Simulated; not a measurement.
# Li: a listed cell, distorted in several ways

How do energy, forces, pressure and gap of Li change under random distortions, further strains and shifts, distortions that keep the symmetry, other functionals? Each case is one self-consistent run.

Program: an electronic-structure code. Level of theory: DFT PBE, scalar-relativistic, plane waves, PAW. These are calculated values, not measurements.

1 further run of the same task is left out (set aside as unsound or not needed).

### Step 1. The structure to begin with

It takes space group Fm-3m (No. 225, cubic). The conventional cell has a = 4.404 Å, b = 4.404 Å, c = 4.404 Å, α = 90.00°, β = 90.00°, γ = 90.00°. Li (site symmetry m-3m) is surrounded by 12 Li at 3.11 Å.

As a file:

```cif
data_structure
_symmetry_space_group_name_H-M 'Fm-3m'
_symmetry_Int_Tables_number 225
_cell_length_a 4.4040
_cell_length_b 4.4040
_cell_length_c 4.4040
_cell_angle_alpha 90.000
_cell_angle_beta 90.000
_cell_angle_gamma 90.000
_cell_volume 85.42
loop_
_atom_site_label
_atom_site_type_symbol
_atom_site_symmetry_multiplicity
_atom_site_Wyckoff_symbol
_atom_site_fract_x
_atom_site_fract_y
_atom_site_fract_z
_atom_site_occupancy
Li1 Li 4 a 0.00000 0.00000 0.00000 1
```

The structure comes from the Crystallography Open Database.

### Step 2. A change within the space group

The change: strain xx, yy, zz, yz, xz, xy = +0.8, +0.8, +0.8, +0.0, +0.0, +0.0 %.

The input, input.yaml:

```yaml
crystal:
  lattice:
    - [0.0, 2.21963802, 2.21963802]
    - [2.21963802, 0.0, 2.21963802]
    - [2.21963802, 2.21963802, 0.0]
  atoms:
    - { symbol: Li, position: [0.0, 0.0, 0.0] }
basis:
  ecutwfc: 420
kpoints:
  mp_grid: { grid: [16, 16, 16] }
hamiltonian:
  xc: pbe
scf:
  occupations: { method: gaussian, width: 0.1 }
output:
  forces: true
  stress: true
  eigenvalues: true
```

On the command line:

```
> dft run input.yaml --threads 1 --pin off --max-ram 1331MiB --backend cpu --events-out ev --progress --plain --runs-dir out
```

The log of the run (excerpt; [...] marks lines left out):

```text
Warning: RAYON_NUM_THREADS=1 ignored (pool sized by the plan → 1); use --threads N
[...]
Pseudopotentials: kind: paw
Pseudopotential: Li, paw, valence charge 3, recommended cutoff 420 eV (normal), Li.paw
Functional definition: PBE
[...]
Crystal: 1 atoms, lattice volume = 21.871 Å³
Basis set: ecut = 420 eV, 411 PW (Γ), exchange–correlation on 48×48×48 points (8 copies of the dense FFT grid, shifted against one another)
Bands: 6, of which v1, the nominal top of the filled ones, is band 2 counted from 1 (1 counted from 0)
Symmetry: 48 space group operations
Space group: Fm-3m (ITA 225), of the structure as read, at distance tolerance 2.8e-5 Å
k-points: 145 of 4096
[...]
SCF iter   1: F=—  HF=-204.685745 eV  |F-HF|=—  |Δ(HF+E_count)|=         —  Δρ=2.44e-4  dr2=1.46e-5  ethr=1.77e-3  ⟨swp⟩=4.1  Hψ=6679  notcnv=0
[...]
SCF iter   6: F=-204.685750 eV  HF=-204.685750 eV  |F-HF|=5.68e-14  |Δ(HF+E_count)|=  6.82e-13  Δρ=5.88e-9  dr2=3.26e-15  ethr=1.00e-12  ⟨swp⟩=1.7  Hψ=2617  notcnv=0
[...]
SCF converged after 6 iterations
Free energy (F): -204.685750 eV
[...]
E sigma→0 (E₀):  -204.684631 eV
Entropy (-TS):   -0.002238 eV (-2.238 meV/atom)
Fermi energy:    0.763947 eV
[...]
--- Forces (eV/Å), atoms counted from 1 ---
  atom   1  Li     0.00000000     0.00000000    -0.00000000
[...]
--- Stress (GPa, compression-positive) ---
       -0.966113       0.000000       0.000000
       -0.000000      -0.966113      -0.000000
       -0.000000       0.000000      -0.966113
  P = ⅓ Tr σ = -0.9661 GPa (-9.661 kbar)
--- Band table (eV; the first three rows and the last of 145) ---
  k-point 0: bands = ["-45.8573", "-2.6844", "14.3836", "14.3836", "14.3836", "18.1536"]
[...]
```

It took 1 s on 1 thread of an x86-64 CPU, shared host; peak memory 0.37 GiB.

### Step 3. A change within a subgroup

What differs from the listed cell: strain xx, yy, zz, yz, xz, xy = -2.7, -2.7, -2.7, +4.0, -4.0, +4.0 %.

The input, input.yaml:

```yaml
crystal:
  lattice:
    - [0.0, 2.23108842, 2.23108842]
    - [2.05492842, 0.17616, 2.05492842]
    - [2.23108842, 2.23108842, 0.0]
  atoms:
    - { symbol: Li, position: [0.0, 0.0, 0.0] }
basis:
  ecutwfc: 420
kpoints:
  mp_grid: { grid: [18, 16, 18] }
hamiltonian:
  xc: pbe
scf:
  occupations: { method: gaussian, width: 0.1 }
output:
  forces: true
  stress: true
  eigenvalues: true
```

On the command line:

```
> dft run input.yaml --threads 1 --pin off --max-ram 1331MiB --backend cpu --events-out ev --progress --plain --runs-dir out
```

The log of the run (excerpt; [...] marks lines left out):

```text
Warning: crystal.symmetry: narrowed to the stabiliser of the k-point mesh — unitary ops 12 → 4; excluded 8 operations that carry a point of the 18×16×18 mesh (shift [0, 0, 0]) off the mesh (the run samples exactly the mesh kpoints.mp_grid names, as under crystal.symmetry.detect: false, [...]
Warning: RAYON_NUM_THREADS=1 ignored (pool sized by the plan → 1); use --threads N
[...]
[... 3 set-up lines as earlier in the session ...]
[...]
Crystal: 1 atoms, lattice volume = 19.581 Å³
Basis set: ecut = 420 eV, 367 PW (Γ), exchange–correlation on 48×40×48 points (8 copies of the dense FFT grid, shifted against one another)
Bands: 6, of which v1, the nominal top of the filled ones, is band 2 counted from 1 (1 counted from 0)
Symmetry: 4 space group operations
k-points: 1379 of 5184
[...]
SCF iter   1: F=—  HF=-204.675869 eV  |F-HF|=—  |Δ(HF+E_count)|=         —  Δρ=2.27e-4  dr2=7.47e-6  ethr=1.77e-3  ⟨swp⟩=4.1  Hψ=63412  notcnv=0
[...]
SCF iter   6: F=-204.675872 eV  HF=-204.675872 eV  |F-HF|=1.14e-13  |Δ(HF+E_count)|=  2.84e-13  Δρ=1.21e-8  dr2=2.14e-14  ethr=1.00e-12  ⟨swp⟩=1.8  Hψ=25519  notcnv=0
[...]
SCF converged after 6 iterations
Free energy (F): -204.675872 eV
[...]
E sigma→0 (E₀):  -204.674410 eV
Entropy (-TS):   -0.002925 eV (-2.925 meV/atom)
Fermi energy:    1.113540 eV
[...]
--- Forces (eV/Å), atoms counted from 1 ---
  atom   1  Li    -0.00000000     0.00000000    -0.00000000
[...]
--- Stress (GPa, compression-positive) ---
        0.464585      -0.692831       0.735820
       -0.692831       0.395348      -0.692831
        0.735820      -0.692831       0.464585
  P = ⅓ Tr σ = 0.4415 GPa (4.415 kbar)
--- Band table (eV; the first three rows and the last of 1379) ---
  k-point 0: bands = ["-45.3540", "-2.4795", "14.9737", "14.9739", "16.5106", "18.5300"]
[...]
```

Wall time 6.2 s (1 thread of an x86-64 CPU, shared host); peak memory 0.6 GiB.

### Step 4. Another functional, on a distorted cell: PBEsol

The change: strain xx, yy, zz, yz, xz, xy = -1.2, -1.2, -1.2, +0.0, +0.0, +0.0 %.

The input, input.yaml:

```yaml
crystal:
  lattice:
    - [0.0, 2.17544388, 2.17544388]
    - [2.17544388, 0.0, 2.17544388]
    - [2.17544388, 2.17544388, 0.0]
  atoms:
    - { symbol: Li, position: [0.0, 0.0, 0.0] }
basis:
  ecutwfc: 420
kpoints:
  mp_grid: { grid: [16, 16, 16] }
hamiltonian:
  xc: pbesol
scf:
  occupations: { method: gaussian, width: 0.1 }
output:
  forces: true
  stress: true
  eigenvalues: true
  populations: true
```

On the command line:

```
> dft run input.yaml --threads 1 --pin off --max-ram 1331MiB --backend cpu --events-out ev --progress --plain --runs-dir out
```

The log of the run (excerpt; [...] marks lines left out):

```text
Warning: RAYON_NUM_THREADS=1 ignored (pool sized by the plan → 1); use --threads N
[...]
[... 2 set-up lines as earlier in the session ...]
Functional definition: PBEsol
[...]
Crystal: 1 atoms, lattice volume = 20.591 Å³
Basis set: ecut = 420 eV, 411 PW (Γ), exchange–correlation on 48×48×48 points (8 copies of the dense FFT grid, shifted against one another)
Bands: 6, of which v1, the nominal top of the filled ones, is band 2 counted from 1 (1 counted from 0)
[... 1 set-up line as earlier in the session ...]
Space group: Fm-3m (ITA 225), of the structure as read, at distance tolerance 2.7e-5 Å
k-points: 145 of 4096
[...]
SCF iter   1: F=—  HF=-203.002447 eV  |F-HF|=—  |Δ(HF+E_count)|=         —  Δρ=1.43e-3  dr2=1.33e-4  ethr=1.77e-3  ⟨swp⟩=4.1  Hψ=6657  notcnv=0
[...]
SCF iter   6: F=-203.001886 eV  HF=-203.001886 eV  |F-HF|=0.00e0  |Δ(HF+E_count)|=  1.42e-13  Δρ=1.24e-9  dr2=1.33e-16  ethr=1.00e-12  ⟨swp⟩=1.7  Hψ=2625  notcnv=0
[...]
SCF converged after 6 iterations
Free energy (F): -203.001886 eV
[...]
E sigma→0 (E₀):  -203.000773 eV
Entropy (-TS):   -0.002225 eV (-2.225 meV/atom)
Fermi energy:    0.949091 eV
[...]
--- Forces (eV/Å), atoms counted from 1 ---
  atom   1  Li     0.00000000     0.00000000    -0.00000000
[...]
--- Stress (GPa, compression-positive) ---
       -0.267578      -0.000000      -0.000000
        0.000000      -0.267578      -0.000000
       -0.000000       0.000000      -0.267578
  P = ⅓ Tr σ = -0.2676 GPa (-2.676 kbar)
--- Band table (eV; the first three rows and the last of 145) ---
  k-point 0: bands = ["-44.9918", "-2.5721", "15.2279", "15.2279", "15.2279", "18.9924"]
[...]
--- Löwdin populations: 1 site ---
  site symbol       q [e]
     0     Li      2.9063
  spilling = 0.031227 (of n_electrons = 3.000000)
```

Wall time 0.9 s (1 thread of an x86-64 CPU, shared host); peak memory 0.39 GiB.

By site:

```
atom  Löwdin electrons
 Li1              2.91
```

### Step 5. A random distortion, cell strained

The change: strain xx, yy, zz, yz, xz, xy = +2.2, -2.2, +2.4, +0.9, +0.3, -1.4 %.

The input, input.yaml:

```yaml
crystal:
  lattice:
    - [-0.02406786, 2.17310976, 2.27515044]
    - [2.25619122, -0.01098798, 2.26207056]
    - [2.219616, 2.12345466, 0.02558724]
  atoms:
    - { symbol: Li, position: [0.0, 0.0, 0.0] }
basis:
  ecutwfc: 420
kpoints:
  mp_grid: { grid: [14, 14, 14] }
hamiltonian:
  xc: pbe
scf:
  occupations: { method: gaussian, width: 0.1 }
output:
  forces: true
  stress: true
  eigenvalues: true
```

On the command line:

```
> dft run input.yaml --threads 1 --pin off --max-ram 1331MiB --backend cpu --events-out ev --progress --plain --runs-dir out
```

The log of the run (excerpt; [...] marks lines left out):

```text
Warning: RAYON_NUM_THREADS=1 ignored (pool sized by the plan → 1); use --threads N
[...]
[... 3 set-up lines as earlier in the session ...]
[...]
Crystal: 1 atoms, lattice volume = 21.857 Å³
Basis set: ecut = 420 eV, 427 PW (Γ), exchange–correlation on 48×48×48 points (8 copies of the dense FFT grid, shifted against one another)
Bands: 6, of which v1, the nominal top of the filled ones, is band 2 counted from 1 (1 counted from 0)
Symmetry: 2 space group operations
Space group: P-1 (ITA 2), of the structure as read, at distance tolerance 2.8e-5 Å
k-points: 1376 of 2744
[...]
SCF iter   1: F=—  HF=-204.684984 eV  |F-HF|=—  |Δ(HF+E_count)|=         —  Δρ=2.53e-4  dr2=1.54e-5  ethr=1.77e-3  ⟨swp⟩=4.1  Hψ=63248  notcnv=0
[...]
SCF iter   6: F=-204.684990 eV  HF=-204.684990 eV  |F-HF|=5.68e-14  |Δ(HF+E_count)|=  1.93e-12  Δρ=4.14e-8  dr2=2.74e-13  ethr=1.00e-12  ⟨swp⟩=1.8  Hψ=25338  notcnv=0
[...]
SCF converged after 6 iterations
Free energy (F): -204.684990 eV
[...]
E sigma→0 (E₀):  -204.683795 eV
Entropy (-TS):   -0.002392 eV (-2.392 meV/atom)
Fermi energy:    0.760975 eV
[...]
--- Forces (eV/Å), atoms counted from 1 ---
  atom   1  Li     0.00000000     0.00000000     0.00000000
[...]
--- Stress (GPa, compression-positive) ---
       -1.055847       0.311535      -0.029399
        0.311535      -0.752246      -0.189345
       -0.029399      -0.189345      -1.063863
  P = ⅓ Tr σ = -0.9573 GPa (-9.573 kbar)
--- Band table (eV; the first three rows and the last of 1376) ---
  k-point 0: bands = ["-45.8566", "-2.6831", "14.0557", "14.3645", "14.7278", "17.7519"]
[...]
```

It took 5.5 s on 1 thread of an x86-64 CPU, shared host; peak memory 0.61 GiB.

### Step 6. A random distortion, cell strained

The change: strain xx, yy, zz, yz, xz, xy = +0.1, +0.3, -0.3, -0.5, -0.5, +0.1 %.

input.yaml, as its differences from that of step 5:

```diff
@@ -2,5 +2,5 @@
   lattice:
-    - [-0.02406786, 2.17310976, 2.27515044]
-    - [2.25619122, -0.01098798, 2.26207056]
-    - [2.219616, 2.12345466, 0.02558724]
+    - [-0.00973284, 2.19860892, 2.18599146]
+    - [2.19332412, -0.00900618, 2.1852648]
+    - [2.20561128, 2.21016942, -0.02129334]
   atoms:
```

On the command line:

```
> dft run input.yaml --threads 1 --pin off --max-ram 1331MiB --backend cpu --events-out ev --progress --plain --runs-dir out
```

The log of the run (excerpt; [...] marks lines left out):

```text
Warning: RAYON_NUM_THREADS=1 ignored (pool sized by the plan → 1); use --threads N
[...]
[... 3 set-up lines as earlier in the session ...]
[...]
Crystal: 1 atoms, lattice volume = 21.387 Å³
Basis set: ecut = 420 eV, 411 PW (Γ), exchange–correlation on 48×48×48 points (8 copies of the dense FFT grid, shifted against one another)
Bands: 6, of which v1, the nominal top of the filled ones, is band 2 counted from 1 (1 counted from 0)
[... 2 set-up lines as earlier in the session ...]
k-points: 1376 of 2744
[...]
SCF iter   1: F=—  HF=-204.688945 eV  |F-HF|=—  |Δ(HF+E_count)|=         —  Δρ=2.10e-4  dr2=9.72e-6  ethr=1.77e-3  ⟨swp⟩=4.1  Hψ=63341  notcnv=0
[...]
SCF iter   6: F=-204.688947 eV  HF=-204.688947 eV  |F-HF|=8.53e-14  |Δ(HF+E_count)|=  4.26e-13  Δρ=5.57e-9  dr2=3.60e-15  ethr=1.00e-12  ⟨swp⟩=1.7  Hψ=25113  notcnv=0
[...]
SCF converged after 6 iterations
Free energy (F): -204.688947 eV
[...]
E sigma→0 (E₀):  -204.688003 eV
Entropy (-TS):   -0.001887 eV (-1.887 meV/atom)
Fermi energy:    0.826389 eV
[...]
--- Forces (eV/Å), atoms counted from 1 ---
  atom   1  Li     0.00000000     0.00000000     0.00000000
[...]
--- Stress (GPa, compression-positive) ---
       -0.736490      -0.021021       0.131941
       -0.021021      -0.753694       0.122223
        0.131941       0.122223      -0.701294
  P = ⅓ Tr σ = -0.7305 GPa (-7.305 kbar)
--- Band table (eV; the first three rows and the last of 1376) ---
  k-point 0: bands = ["-45.7515", "-2.6470", "14.5157", "14.6840", "14.8026", "18.2581"]
[...]
```

Wall time 7.9 s (1 thread of an x86-64 CPU, shared host); peak memory 0.61 GiB.

### Step 7. Functional and cell changed: PBEsol

What differs from the listed cell: strain xx, yy, zz, yz, xz, xy = +0.2, +0.2, +0.2, +0.0, +0.0, +0.0 %.

The input, input.yaml:

```yaml
crystal:
  lattice:
    - [0.0, 2.20591956, 2.20591956]
    - [2.20591956, 0.0, 2.20591956]
    - [2.20591956, 2.20591956, 0.0]
  atoms:
    - { symbol: Li, position: [0.0, 0.0, 0.0] }
basis:
  ecutwfc: 420
kpoints:
  mp_grid: { grid: [16, 16, 16] }
hamiltonian:
  xc: pbesol
scf:
  occupations: { method: gaussian, width: 0.1 }
output:
  forces: true
  stress: true
  eigenvalues: true
```

On the command line:

```
> dft run input.yaml --threads 1 --pin off --max-ram 1331MiB --backend cpu --events-out ev --progress --plain --runs-dir out
```

The log of the run (excerpt; [...] marks lines left out):

```text
Warning: RAYON_NUM_THREADS=1 ignored (pool sized by the plan → 1); use --threads N
[...]
[... 3 set-up lines as earlier in the session ...]
[...]
Crystal: 1 atoms, lattice volume = 21.468 Å³
Basis set: ecut = 420 eV, 411 PW (Γ), exchange–correlation on 48×48×48 points (8 copies of the dense FFT grid, shifted against one another)
Bands: 6, of which v1, the nominal top of the filled ones, is band 2 counted from 1 (1 counted from 0)
[... 2 set-up lines as earlier in the session ...]
k-points: 145 of 4096
[...]
SCF iter   1: F=—  HF=-202.999578 eV  |F-HF|=—  |Δ(HF+E_count)|=         —  Δρ=1.39e-3  dr2=1.32e-4  ethr=1.77e-3  ⟨swp⟩=4.1  Hψ=6644  notcnv=0
[...]
SCF iter   6: F=-202.999021 eV  HF=-202.999021 eV  |F-HF|=2.84e-14  |Δ(HF+E_count)|=  3.13e-13  Δρ=1.36e-9  dr2=1.23e-16  ethr=1.00e-12  ⟨swp⟩=1.7  Hψ=2626  notcnv=0
[...]
SCF converged after 6 iterations
Free energy (F): -202.999021 eV
[...]
E sigma→0 (E₀):  -202.997901 eV
Entropy (-TS):   -0.002239 eV (-2.239 meV/atom)
Fermi energy:    0.822099 eV
[...]
--- Forces (eV/Å), atoms counted from 1 ---
  atom   1  Li     0.00000000     0.00000000    -0.00000000
[...]
--- Stress (GPa, compression-positive) ---
       -0.763243       0.000000      -0.000000
        0.000000      -0.763243       0.000000
        0.000000      -0.000000      -0.763243
  P = ⅓ Tr σ = -0.7632 GPa (-7.632 kbar)
--- Band table (eV; the first three rows and the last of 145) ---
  k-point 0: bands = ["-45.1923", "-2.6454", "14.6868", "14.6868", "14.6868", "18.3908"]
[...]
```

Wall time 0.77 s (1 thread of an x86-64 CPU, shared host); peak memory 0.39 GiB.

### Step 8. A distortion of lower symmetry

What differs from the listed cell: strain xx, yy, zz, yz, xz, xy = -1.9, -6.0, -0.6, +6.0, +0.6, -1.1 %.

The input, input.yaml:

```yaml
crystal:
  lattice:
    - [-0.01026132, 2.2017798, 2.32110618]
    - [2.17313178, 0.10895496, 2.2018899]
    - [2.13706302, 2.04649476, 0.14502372]
  atoms:
    - { symbol: Li, position: [0.0, 0.0, 0.0] }
basis:
  ecutwfc: 420
kpoints:
  mp_grid: { grid: [14, 16, 16] }
hamiltonian:
  xc: pbe
scf:
  occupations: { method: gaussian, width: 0.1 }
output:
  forces: true
  stress: true
  eigenvalues: true
  populations: true
```

On the command line:

```
> dft run input.yaml --threads 1 --pin off --max-ram 1331MiB --backend cpu --events-out ev --progress --plain --runs-dir out
```

The log of the run (excerpt; [...] marks lines left out):

```text
Warning: RAYON_NUM_THREADS=1 ignored (pool sized by the plan → 1); use --threads N
[...]
[... 3 set-up lines as earlier in the session ...]
[...]
Crystal: 1 atoms, lattice volume = 19.495 Å³
Basis set: ecut = 420 eV, 373 PW (Γ), exchange–correlation on 48×48×40 points (8 copies of the dense FFT grid, shifted against one another)
Bands: 6, of which v1, the nominal top of the filled ones, is band 2 counted from 1 (1 counted from 0)
[... 1 set-up line as earlier in the session ...]
Space group: P-1 (ITA 2), of the structure as read, at distance tolerance 2.7e-5 Å
k-points: 1796 of 3584
[...]
SCF iter   1: F=—  HF=-204.675608 eV  |F-HF|=—  |Δ(HF+E_count)|=         —  Δρ=3.79e-4  dr2=3.14e-5  ethr=1.77e-3  ⟨swp⟩=4.1  Hψ=82581  notcnv=0
[...]
SCF iter   6: F=-204.675621 eV  HF=-204.675621 eV  |F-HF|=5.68e-14  |Δ(HF+E_count)|=  3.41e-12  Δρ=2.38e-8  dr2=8.21e-14  ethr=1.00e-12  ⟨swp⟩=1.8  Hψ=33159  notcnv=0
[...]
SCF converged after 6 iterations
Free energy (F): -204.675621 eV
[...]
E sigma→0 (E₀):  -204.674265 eV
Entropy (-TS):   -0.002713 eV (-2.713 meV/atom)
Fermi energy:    1.143878 eV
[...]
--- Forces (eV/Å), atoms counted from 1 ---
  atom   1  Li     0.00000000     0.00000000     0.00000000
[...]
--- Stress (GPa, compression-positive) ---
        0.337496       0.208362      -0.126163
        0.208362       0.689503      -1.542587
       -0.126163      -1.542587       0.572075
  P = ⅓ Tr σ = 0.5330 GPa (5.330 kbar)
--- Band table (eV; the first three rows and the last of 1796) ---
  k-point 0: bands = ["-45.3297", "-2.4709", "14.5059", "15.3141", "17.3056", "17.9870"]
[...]
--- Löwdin populations: 1 site ---
  site symbol       q [e]
     0     Li      2.8955
  spilling = 0.034827 (of n_electrons = 3.000000)
```

Run time: 10 s. Hardware: 1 thread of an x86-64 CPU, shared host; peak memory 0.64 GiB.

Site by site:

```
atom  Löwdin electrons
 Li1              2.90
```

### Step 9. Random moves and strain, cell strained

Against the listed cell: strain xx, yy, zz, yz, xz, xy = -0.8, -1.9, +0.0, -0.7, -0.7, +0.0 %.

The input, input.yaml:

```yaml
crystal:
  lattice:
    - [-0.0148635, 2.1452985, 2.18718054]
    - [2.16897, -0.01435704, 2.18667408]
    - [2.1851547, 2.16097674, -0.03054174]
  atoms:
    - { symbol: Li, position: [0.0, 0.0, 0.0] }
basis:
  ecutwfc: 420
kpoints:
  mp_grid: { grid: [14, 14, 14] }
hamiltonian:
  xc: pbe
scf:
  occupations: { method: gaussian, width: 0.1 }
output:
  forces: true
  stress: true
  eigenvalues: true
```

On the command line:

```
> dft run input.yaml --threads 1 --pin off --max-ram 1331MiB --backend cpu --events-out ev --progress --plain --runs-dir out
```

The log of the run (excerpt; [...] marks lines left out):

```text
Warning: RAYON_NUM_THREADS=1 ignored (pool sized by the plan → 1); use --threads N
[...]
[... 3 set-up lines as earlier in the session ...]
[...]
Crystal: 1 atoms, lattice volume = 20.783 Å³
Basis set: ecut = 420 eV, 411 PW (Γ), exchange–correlation on 48×48×48 points (8 copies of the dense FFT grid, shifted against one another)
Bands: 6, of which v1, the nominal top of the filled ones, is band 2 counted from 1 (1 counted from 0)
[... 2 set-up lines as earlier in the session ...]
k-points: 1376 of 2744
[...]
SCF iter   1: F=—  HF=-204.690795 eV  |F-HF|=—  |Δ(HF+E_count)|=         —  Δρ=2.05e-4  dr2=8.84e-6  ethr=1.77e-3  ⟨swp⟩=4.1  Hψ=63266  notcnv=0
[...]
SCF iter   6: F=-204.690796 eV  HF=-204.690796 eV  |F-HF|=2.84e-14  |Δ(HF+E_count)|=  5.68e-13  Δρ=5.77e-9  dr2=4.13e-15  ethr=1.00e-12  ⟨swp⟩=1.7  Hψ=25248  notcnv=0
[...]
SCF converged after 6 iterations
Free energy (F): -204.690796 eV
[...]
E sigma→0 (E₀):  -204.689829 eV
Entropy (-TS):   -0.001935 eV (-1.935 meV/atom)
Fermi energy:    0.912658 eV
[...]
--- Forces (eV/Å), atoms counted from 1 ---
  atom   1  Li     0.00000000     0.00000000     0.00000000
[...]
--- Stress (GPa, compression-positive) ---
       -0.407091      -0.022786       0.179653
       -0.022786      -0.287602       0.179908
        0.179653       0.179908      -0.463585
  P = ⅓ Tr σ = -0.3861 GPa (-3.861 kbar)
--- Band table (eV; the first three rows and the last of 1376) ---
  k-point 0: bands = ["-45.6139", "-2.5967", "14.8258", "15.0456", "15.2432", "18.5723"]
[...]
```

Wall time 5.7 s (1 thread of an x86-64 CPU, shared host); peak memory 0.61 GiB.

### Step 10. All points side by side

| step | case | energy (meV/atom) | pressure (GPa) | largest force (eV/Å) | gap on the mesh (eV) |
| --- | --- | --- | --- | --- | --- |
| 2 | a change within the space group | +0.0 | -1.0 | 0.00 | 0.00 |
| 3 | a change within a subgroup | +10.2* | 0.4 | 0.00 | 0.00 |
| 4 | another functional, on a distorted cell: PBEsol | n/a | -0.3 | 0.00 | 0.00 |
| 5 | a random distortion, cell strained | +0.8* | -1.0 | 0.00 | 0.00 |
| 6 | a random distortion, cell strained | -3.4* | -0.7 | 0.00 | 0.00 |
| 7 | functional and cell changed: PBEsol | n/a | -0.8 | 0.00 | 0.00 |
| 8 | a distortion of lower symmetry | +10.4* | 0.5 | 0.00 | 0.00 |
| 9 | random moves and strain, cell strained | -5.2* | -0.4 | 0.00 | 0.00 |

Energies are counted from step 2, with the smearing taken to zero; a star marks another k mesh, which can shift energies by itself, so starred rows don't rank against the others. Other atoms or functionals have another zero of energy (n/a). A gap of 0.00 means none on the mesh at this level.

**Reading.** With one atom in the cell, moving it shifts the whole crystal, so no force arises from that. The distorted cells of the listed formula and level show no gap on the mesh.
